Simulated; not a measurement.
**Y2Zn3N4: a single-point run**

Aim: the field gradients at the nuclei of Y2Zn3N4, from a sound single-point run.

Method: Kohn-Sham DFT, with the functional, basis and potentials that each input names.

## (1) The starting structure

Symmetry: C2/c, No. 15, monoclinic system. The conventional cell has a = 11.606 Å, b = 7.179 Å, c = 6.346 Å, α = 90.00°, β = 91.72°, γ = 90.00°. Around Y (site symmetry 1) lie 5 N at 2.36 to 2.43 Å. Zn (site symmetry 1) is surrounded by 3 N at 1.97 to 2.11 Å. Zn (site symmetry 2) has 2 N at 1.84 Å as nearest neighbours. N (site symmetry 1) is surrounded by 2 Zn at 1.98 to 2.11 Å and 3 Y at 2.36 to 2.43 Å. N (site symmetry 1) is surrounded by 2 Zn at 1.84 to 1.97 Å and 2 Y at 2.40 to 2.42 Å.

As a file:

```cif
data_structure
_symmetry_space_group_name_H-M 'P 1'
_symmetry_Int_Tables_number 1
_cell_length_a 6.8233
_cell_length_b 6.8233
_cell_length_c 6.3457
_cell_angle_alpha 91.459
_cell_angle_beta 91.459
_cell_angle_gamma 63.482
_cell_volume 264.24
loop_
_atom_site_label
_atom_site_type_symbol
_atom_site_fract_x
_atom_site_fract_y
_atom_site_fract_z
_atom_site_occupancy
Y1 Y 0.48613 0.23005 0.64164 1
Y2 Y 0.76995 0.51387 0.85836 1
Y3 Y 0.51387 0.76995 0.35836 1
Y4 Y 0.23005 0.48613 0.14164 1
Zn1 Zn 0.23653 0.06835 0.02998 1
Zn2 Zn 0.93165 0.76346 0.47002 1
Zn3 Zn 0.76346 0.93165 0.97002 1
Zn4 Zn 0.06835 0.23653 0.52998 1
Zn5 Zn 0.26088 0.73912 0.75000 1
Zn6 Zn 0.73912 0.26088 0.25000 1
N1 N 0.31278 0.15404 0.33193 1
N2 N 0.84596 0.68722 0.16807 1
N3 N 0.68722 0.84596 0.66807 1
N4 N 0.15404 0.31278 0.83193 1
N5 N 0.64907 0.25211 0.97581 1
N6 N 0.74789 0.35093 0.52419 1
N7 N 0.35093 0.74789 0.02419 1
N8 N 0.25211 0.64907 0.47581 1
```

## (2) The calculation

Contents of input.yaml:

```yaml
crystal:
  lattice:
    - [5.8027544415, -3.5896168198, 0.0]
    - [5.8027544415, 3.5896168198, 0.0]
    - [-0.1899683395, 0.0, 6.3428503488]
  atoms:
    - { symbol: "Y", position: [0.486128, 0.230049, 0.641642] }
    - { symbol: "Y", position: [0.769951, 0.513872, 0.858358] }
    - { symbol: "Y", position: [0.513872, 0.769951, 0.358358] }
    - { symbol: "Y", position: [0.230049, 0.486128, 0.141642] }
    - { symbol: Zn, position: [0.236535, 0.068346, 0.029978] }
    - { symbol: Zn, position: [0.931654, 0.763465, 0.470022] }
    - { symbol: Zn, position: [0.763465, 0.931654, 0.970022] }
    - { symbol: Zn, position: [0.068346, 0.236535, 0.529978] }
    - { symbol: Zn, position: [0.2608805, 0.7391195, 0.75] }
    - { symbol: Zn, position: [0.7391195, 0.2608805, 0.25] }
    - { symbol: "N", position: [0.312783, 0.154039, 0.33193] }
    - { symbol: "N", position: [0.845961, 0.687217, 0.16807] }
    - { symbol: "N", position: [0.687217, 0.845961, 0.66807] }
    - { symbol: "N", position: [0.154039, 0.312783, 0.83193] }
    - { symbol: "N", position: [0.649067, 0.252113, 0.975815] }
    - { symbol: "N", position: [0.747887, 0.350933, 0.524185] }
    - { symbol: "N", position: [0.350933, 0.747887, 0.024185] }
    - { symbol: "N", position: [0.252113, 0.649067, 0.475815] }
kpoints:
  mp_grid: { grid: [5, 5, 5] }
scf:
  occupations: { method: fermi_dirac, width: 0.02 }
hamiltonian:
  xc: pbe
  pseudopotentials: { kind: paw }
  dispersion: d3bjatm
output:
  forces: true
  stress: true
  populations: true
  efg:
    quadrupole_moments_barn: { Zn: 0.122, "N": 0.02044 }
    contact_densities: true
basis:
  ecutwfc: "800 eV"
```

Started as:

```
$ dft run input.yaml --threads 1 --pin off --max-ram 2560MiB --backend cpu --events-out ev --progress --plain --runs-dir out
```

Log:

```text
Warning: RAYON_NUM_THREADS=1 ignored (pool sized by the plan → 1); use --threads N
Y: output.efg is read without spin–orbit coupling, which moves field gradients at and beside such atoms by some per cent and up to a factor of two; PAW files take it under magnetization.noncollinear and magnetization.spin_orbit
Engine: dft, aarch64-unknown-linux-gnu
Pseudopotentials: kind: paw
Pseudopotential: Y, paw, valence charge 11, recommended cutoff 420 eV (normal), Y.paw
Pseudopotential: Zn, paw, valence charge 12, recommended cutoff 420 eV (normal), Zn.paw
Pseudopotential: N, paw, valence charge 5, recommended cutoff 420 eV (normal), N.paw
Functional definition: PBE
  parameter kappa = 0.804
  parameter beta = 0.06672455060314922
  exchange = pbe_x(kappa = kappa, mu = beta*pi^2/3)
  correlation = pbe_c(beta = beta)
Crystal: 18 atoms, lattice volume = 264.239 Å³
Basis set: ecut = 800 eV, 13557 PW (Γ), exchange–correlation on 128×128×120 points (8 copies of the dense FFT grid, shifted against one another)
Bands: 96, of which v1, the nominal top of the filled ones, is band 78 counted from 1 (77 counted from 0)
Symmetry: 4 space group operations
Space group: C2/c (ITA 15), of the structure as read, at distance tolerance 6.4e-5 Å
k-points: 39 of 125
Non-local potential: Y, projectors of the file, l = 0: 3, l = 1: 2, l = 2: 2, l = 3: 1
Non-local potential: Zn, projectors of the file, l = 0: 2, l = 1: 2, l = 2: 3, l = 3: 1
Non-local potential: N, projectors of the file, l = 0: 2, l = 1: 2, l = 2: 1
PAW form: soft (Blöchl's): semilocal exchange-correlation on the pseudo side does not see the compensation charge
PAW one-centre angular grid: Y, 590 points (default); XC on 64 Gauss nodes
PAW one-centre angular grid: Zn, 590 points (default); XC on 64 Gauss nodes
PAW one-centre angular grid: N, 110 points (default); XC on 64 Gauss nodes
Initial density: superposition of atomic densities (neutral atoms: chi_scale 0, normalization atom), corrected by the library's trained network
Initial wavefunctions: pseudopotential atomic-orbital guess
Functional: x = pbe(κ = 0.804, μ = 0.2195149727645171), c = pbe(β = 0.06672455060314922)
SCF iter   1: F=—  HF=-38396.950389 eV  |F-HF|=—  |Δ(HF+E_count)|=         —  Δρ=3.19e-3  dr2=4.34e-2  ethr=1.77e-3  ⟨swp⟩=6.7  Hψ=16915  notcnv=0  defer=51
preconditioner: auto → Resta (q_TF=auto, 2.499 Å⁻¹)  ε∞=6.1  [insulator: Δε(μ)=1.316 eV  Ē_g=12.327 eV  σ=0.020 eV  W_gap=1.00  n_scr=70 (ndim 8)  ℏωp=27.8 eV  f_vac=0.007  D(μ)=0.00/eV (n_scr^D=0)  ε∞_Penn≈6.1]
SCF iter   2: F=—  HF=-38396.944714 eV  |F-HF|=—  |Δ(HF+E_count)|=   5.67e-3  Δρ=1.50e-3  dr2=1.22e-2  ethr=2.79e-5  ⟨swp⟩=2.9  Hψ=5682  notcnv=0  defer=473
SCF iter   3: F=—  HF=-38396.942638 eV  |F-HF|=—  |Δ(HF+E_count)|=   2.08e-3  Δρ=6.63e-4  dr2=1.08e-3  ethr=7.83e-6  ⟨swp⟩=2.1  Hψ=5608  notcnv=0  defer=473
SCF iter   4: F=—  HF=-38396.942173 eV  |F-HF|=—  |Δ(HF+E_count)|=   4.65e-4  Δρ=2.80e-4  dr2=2.11e-4  ethr=6.90e-7  ⟨swp⟩=2.1  Hψ=5847  notcnv=0  defer=473
SCF iter   5: F=—  HF=-38396.942174 eV  |F-HF|=—  |Δ(HF+E_count)|=   3.75e-7  Δρ=8.13e-5  dr2=2.78e-5  ethr=1.35e-7  ⟨swp⟩=2.0  Hψ=5255  notcnv=0  defer=473
SCF iter   6: F=—  HF=-38396.942356 eV  |F-HF|=—  |Δ(HF+E_count)|=   1.82e-4  Δρ=2.27e-5  dr2=1.74e-6  ethr=1.78e-8  ⟨swp⟩=2.1  Hψ=5404  notcnv=0  defer=473
SCF iter   7: F=—  HF=-38396.942358 eV  |F-HF|=—  |Δ(HF+E_count)|=   1.30e-6  Δρ=9.89e-6  dr2=3.50e-7  ethr=1.11e-9  ⟨swp⟩=2.0  Hψ=5372  notcnv=0  defer=473
```

It took 3.8 min on 1 thread of Arm Neoverse N1, shared host.

## (3) Reading the log

The clock ran out.

The size of the job: 18 atoms, 96 bands, 7 SCF cycles over all loops.

Remedy: allow more time or more cores.

## (4) Outcome

| quantity | value |
| --- | --- |
| ending | out of time, 7 SCF cycles |
| cause | time limit |

No usable result came of this input.
